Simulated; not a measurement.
# Y3Si2F: a trial structure relaxed

The task: take a trial cell of Y3Si2F to zero force and stress.

Program: an electronic-structure code. Level of theory: DFT PBE, scalar-relativistic, plane waves, PAW. These are calculated values, not measurements.

**1. The starting structure**

It takes space group P6/mmm (No. 191, hexagonal). Conventional cell: a = 5.994 Å, b = 5.994 Å, c = 3.518 Å, α = 90.00°, β = 90.00°, γ = 120.00°. Around Y (site symmetry mmm) lie 4 Si at 2.47 Å and 4 Y at 3.00 Å and 4 F at 3.48 Å. Si (site symmetry -6m2) is surrounded by 6 Y at 2.47 Å. Around F (site symmetry 6/mmm) lie 6 Si at 3.46 Å and 12 Y at 3.48 Å and 2 F at 3.52 Å.

Coordinates:

```cif
data_structure
_symmetry_space_group_name_H-M 'P 1'
_symmetry_Int_Tables_number 1
_cell_length_a 5.9942
_cell_length_b 5.9942
_cell_length_c 3.5181
_cell_angle_alpha 90.000
_cell_angle_beta 90.000
_cell_angle_gamma 120.000
_cell_volume 109.47
loop_
_atom_site_label
_atom_site_type_symbol
_atom_site_fract_x
_atom_site_fract_y
_atom_site_fract_z
_atom_site_occupancy
Y1 Y 0.00000 0.50000 0.00000 1
Y2 Y 0.50000 0.50000 0.00000 1
Y3 Y 0.50000 0.00000 0.00000 1
Si1 Si 0.66667 0.33333 0.50000 1
Si2 Si 0.33333 0.66667 0.50000 1
F1 F 0.00000 0.00000 0.50000 1
```

A structure generator made this guess: species swapped into a database cell of HoB2Rh3 (P6/mmm, No. 191), with F on the Ho sites, Si on the B sites and Y on the Rh sites. The dimensions are guesses.

**2. A first look at the guess**

The input, input.yaml:

```yaml
crystal:
  lattice:
    - [5.99418068, 0.0, 0.0]
    - [-2.99709034, 5.19111274, 0.0]
    - [0.0, 0.0, 3.51809228]
  atoms:
    - { symbol: "Y", position: [0.0, 0.5, 0.0] }
    - { symbol: "Y", position: [0.5, 0.5, 0.0] }
    - { symbol: "Y", position: [0.5, 0.0, 0.0] }
    - { symbol: Si, position: [0.66666667, 0.33333333, 0.5] }
    - { symbol: Si, position: [0.33333333, 0.66666667, 0.5] }
    - { symbol: F, position: [0.0, 0.0, 0.5] }
basis:
  ecutwfc: 420
kpoints:
  mp_grid: { grid: [3, 3, 6] }
hamiltonian:
  xc: pbe
scf:
  occupations: { method: gaussian, width: 0.1 }
  lower_state_search: "off"
output:
  forces: true
  stress: true
  eigenvalues: true
```

On the command line:

```bash
$ dft run input.yaml --threads 1 --pin off --max-ram 2048MiB --backend cpu --events-out ev --progress --plain --runs-dir out
```

Log (excerpt; [...] marks lines left out):

```text
Warning: RAYON_NUM_THREADS=1 ignored (pool sized by the plan → 1); use --threads N
[...]
Pseudopotentials: kind: paw
Pseudopotential: Y, paw, valence charge 11, recommended cutoff 420 eV (normal), Y.paw
Pseudopotential: Si, paw, valence charge 4, recommended cutoff 420 eV (normal), Si.paw
Pseudopotential: F, paw, valence charge 7, recommended cutoff 420 eV (normal), F.paw
Functional definition: PBE
[...]
Crystal: 6 atoms, lattice volume = 109.471 Å³
Basis set: ecut = 420 eV, 2129 PW (Γ), exchange–correlation on 90×90×48 points (8 copies of the dense FFT grid, shifted against one another)
Bands: 30, of which v1, the nominal top of the filled ones, is band 24 counted from 1 (23 counted from 0)
Symmetry: 24 space group operations
Space group: P6/mmm (ITA 191), of the structure as read, at distance tolerance 4.8e-5 Å
k-points: 12 of 54
[...]
SCF iter   1: F=—  HF=-13618.538203 eV  |F-HF|=—  |Δ(HF+E_count)|=         —  Δρ=7.15e-3  dr2=6.02e-2  ethr=1.77e-3  ⟨swp⟩=6.3  Hψ=1677  notcnv=0
[...]
SCF iter   7: F=-13618.533210 eV  HF=-13618.533210 eV  |F-HF|=4.65e-9  |Δ(HF+E_count)|=   6.26e-7  Δρ=6.08e-6  dr2=3.41e-8  ethr=2.08e-10  ⟨swp⟩=9.5  Hψ=1698  notcnv=0
[...]
SCF converged after 7 iterations
Free energy (F): -13618.533210 eV
[...]
E sigma→0 (E₀):  -13618.517210 eV
Entropy (-TS):   -0.032000 eV (-5.333 meV/atom)
Fermi energy:    11.193369 eV
[...]
--- Forces (eV/Å), atoms counted from 1 ---
  atom   1  Y     -0.00000000     0.00000000     0.00000000
  atom   2  Y      0.00000000    -0.00000000     0.00000000
  atom   3  Y     -0.00000000     0.00000000     0.00000000
  atom   4  Si    -0.00000000    -0.00000000     0.00000000
  atom   5  Si     0.00000000     0.00000000     0.00000000
  atom   6  F      0.00000000    -0.00000000     0.00000000
[...]
--- Stress (GPa, compression-positive) ---
       47.710805       0.000000       0.000000
        0.000000      47.710805       0.000000
        0.000000       0.000000      54.120462
  P = ⅓ Tr σ = 49.8474 GPa (498.474 kbar)
--- Band table (eV; the first three rows and the last of 12) ---
[...]
```

Wall time 5.4 s (1 thread of Arm Neoverse N1, shared host); peak memory 0.36 GiB.

Read-out: pressure 49.8 GPa, largest force 0.00 eV/Å, gap on this mesh none (metal). A guess like this is first relaxed loosely on the coarse mesh.

**3. Spin check on a coarse mesh**

input.yaml: that of step 2 with these lines changed.

```diff
@@ -11,3 +11,3 @@
     - { symbol: Si, position: [0.33333333, 0.66666667, 0.5] }
-    - { symbol: F, position: [0.0, 0.0, 0.5] }
+    - { symbol: F, position: [0.0, 0.0, 0.5], spin: 1.0 }
 basis:
@@ -25 +25,4 @@
   eigenvalues: true
+  populations: true
+magnetization:
+  spin_polarized: true
```

On the command line:

```bash
$ dft run input.yaml --threads 1 --pin off --max-ram 2048MiB --backend cpu --events-out ev --progress --plain --runs-dir out
```

Log (excerpt; [...] marks lines left out):

```text
[...]
SCF converged after 20 iterations
Magnetization: 0.0001 μB (24.0001 up, 23.9999 down)
Absolute magnetization: 0.0001 μB (∫|ρ↑−ρ↓|, with the PAW one-centre terms)
Spin contamination: 0.0000 ħ² per cell (⟨S²⟩ above its minimum at these occupations)
Per-site moments (μB) at R_I (Å): [(1.1752143553871685e-5, 1.0178329315364691), (1.1752143553940547e-5, 1.0178329315364691), (1.1752143553856197e-5, 1.0178329315364691), (7.658704990275752e-6, 1.0178329315364691), (7.658704990287963e-6, 1.0178329315364691), (9.125143798972213e-8, [...]
Free energy (F): -13618.533210 eV
[...]
E sigma→0 (E₀):  -13618.517209 eV
Entropy (-TS):   -0.032002 eV (-5.334 meV/atom)
Fermi energy:    11.193337 eV
[...]
--- Forces (eV/Å), atoms counted from 1 ---
  atom   1  Y      0.00000000     0.00000000     0.00000000
  atom   2  Y      0.00000000     0.00000000     0.00000000
  atom   3  Y      0.00000000     0.00000000     0.00000000
  atom   4  Si    -0.00000000    -0.00000000     0.00000000
  atom   5  Si     0.00000000     0.00000000     0.00000000
  atom   6  F      0.00000000    -0.00000000     0.00000000
[...]
--- Stress (GPa, compression-positive) ---
       47.710822       0.000000       0.000000
        0.000000      47.710822       0.000000
        0.000000       0.000000      54.120401
  P = ⅓ Tr σ = 49.8473 GPa (498.473 kbar)
--- Band table (eV; the first three rows and the last of 24) ---
[...]
--- Löwdin populations: 6 sites ---
  site symbol       q [e]    m [muB]
     0      Y     10.7936     0.0000
     1      Y     10.7936     0.0000
     2      Y     10.7936     0.0000
     3     Si      3.9287     0.0000
     4     Si      3.9287     0.0000
     5      F      7.5833    -0.0000
  spilling = 0.003723 (of n_electrons = 48.000000)
```

Run time: 25 s. Hardware: 1 thread of Arm Neoverse N1, shared host; peak memory 0.4 GiB.

Site by site:

```
atom  Löwdin electrons
  Y1             10.79
  Y2             10.79
  Y3             10.79
 Si4              3.93
 Si5              3.93
  F6              7.58
```

The Löwdin counts miss 0.18 of the 48 electrons, which the atomic orbitals do not span, so they are no charges.

The same cell is solved with trial moments on F. The largest site moment that stays is 0.00 μB and the cell's total 0.00 μB. The workflow keeps spin only above 0.25 μB on a site, so the next run goes without spin.

(Part 1 of 2 ends here.)
